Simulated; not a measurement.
# Hf3C2: what a guessed cell relaxes into, part 4 of 4

Aim: relax a trial structure of Hf3C2 and see where it ends.

DFT PBE, scalar-relativistic, plane waves, PAW.

## Step 5: Variant: dispersion d3bj, hubbard.sites [{species: Hf, l: d, u_eff: 8.0}], hubbard.double_counting amf

Input file input.yaml:

```yaml
crystal:
  lattice:
    - [2.5386259366, 1.4656763679, 3.873520408]
    - [-2.5386259366, 1.4656763679, 3.873520408]
    - [0.0, -2.9313527357, 3.8735204081]
  atoms:
    - { symbol: Hf, position: [0.6246244011, 0.6246244011, 0.6246244011] }
    - { symbol: Hf, position: [0.3753755989, 0.3753755989, 0.3753755989] }
    - { symbol: Hf, position: [0.0, 0.0, 0.0] }
    - { symbol: C, position: [0.2006780965, 0.2006780965, 0.2006780965] }
    - { symbol: C, position: [0.7993219035, 0.7993219035, 0.7993219035] }
basis:
  ecutwfc: 420
kpoints:
  mp_grid: { grid: [12, 12, 12] }
hamiltonian:
  xc: pbe
  dispersion: d3bj
  hubbard: { sites: [{ species: Hf, l: d, u_eff: 8.0 }], double_counting: amf }
scf:
  occupations: { method: gaussian, width: 0.1 }
output:
  forces: true
  eigenvalues: true
  stress: true
```

Run with:

```
dft run input.yaml --threads 1 --pin off --max-ram 2560MiB --backend cpu --events-out ev --progress --plain --runs-dir out
```

What it wrote (excerpt; [...] marks lines left out):

```text
Warning: RAYON_NUM_THREADS=1 ignored (pool sized by the plan → 1); use --threads N
Hf: projections on atomic orbitals take those of the free atom [Kr 4d10] 4f14 5s2 5p6 5d2 6s2, of charge +0.00 (hamiltonian.pseudopotentials.projection_atoms); the dataset's partial waves leave at most 4.9e-5 of an orbital's norm unspanned inside its sphere
[...]
  atom   2  Hf     0.00000000    -0.00000000    -0.36459001
  atom   3  Hf     0.00000000     0.00000000     0.00000000
  atom   4  C      0.00000000     0.00000000     0.17346117
  atom   5  C      0.00000000    -0.00000000    -0.17346117
[...]
--- Stress (GPa, compression-positive) ---
        0.760197       0.000000       0.000000
        0.000000       0.760197      -0.000000
        0.000000      -0.000000      -3.718251
  P = ⅓ Tr σ = -0.7326 GPa (-7.326 kbar)
--- Band table (eV; the first three rows and the last of 189) ---
[...]
Occupation matrices written to <dir>
```

Run time: 91 s. Hardware: 1 thread of Intel Xeon at 2.70GHz, shared host; peak memory 1.4 GiB.

| run | ending | energy change | pressure (GPa) | gap (eV) | force (eV/Å) | cycles | time |
| --- | --- | --- | --- | --- | --- | --- | --- |
| step 4 | converged | 0 | 0.0 | 0.00 | 0.00 | - | 5.1 min |
| variant | converged | -690.7 meV/atom (U changed: no physical gain or loss) (offset of the dispersion model) | -0.7 | 0.00 | 0.36 | 14 | 91 s |

Changing the dispersion term and Hubbard U moves the energy by -690.7 meV/atom, and the pressure goes from 0.0 to -0.7 GPa and the largest force goes from 0.00 to 0.36 eV/Å. The U term adds an energy of its own, so the shift says nothing about which run is better.

## Step 6: Results

This closing draws on all 4 parts. Changes of volume or cell count from the first structure of part 1.

| quantity | value |
| --- | --- |
| symmetry at the end (tolerance 0.05 Å) | space group R-3m (No. 166) |
| conventional cell | a = 5.077 Å, b = 5.077 Å, c = 11.621 Å, α = 90.00°, β = 90.00°, γ = 120.00° |
| volume | 17.30 Å³/atom |
| energy over the elements | +1.18 eV/atom |
| gap on the mesh | none (metal) |

The space group R-3m (No. 166) is kept, and the volume per atom shrinks by 1.4 % from the first guess. The formation energy is positive, so the separate elements lie lower. No finished test with a distortion of lower symmetry is shown, so the end may be a saddle point. The runs treat Hf without spin-orbit coupling.
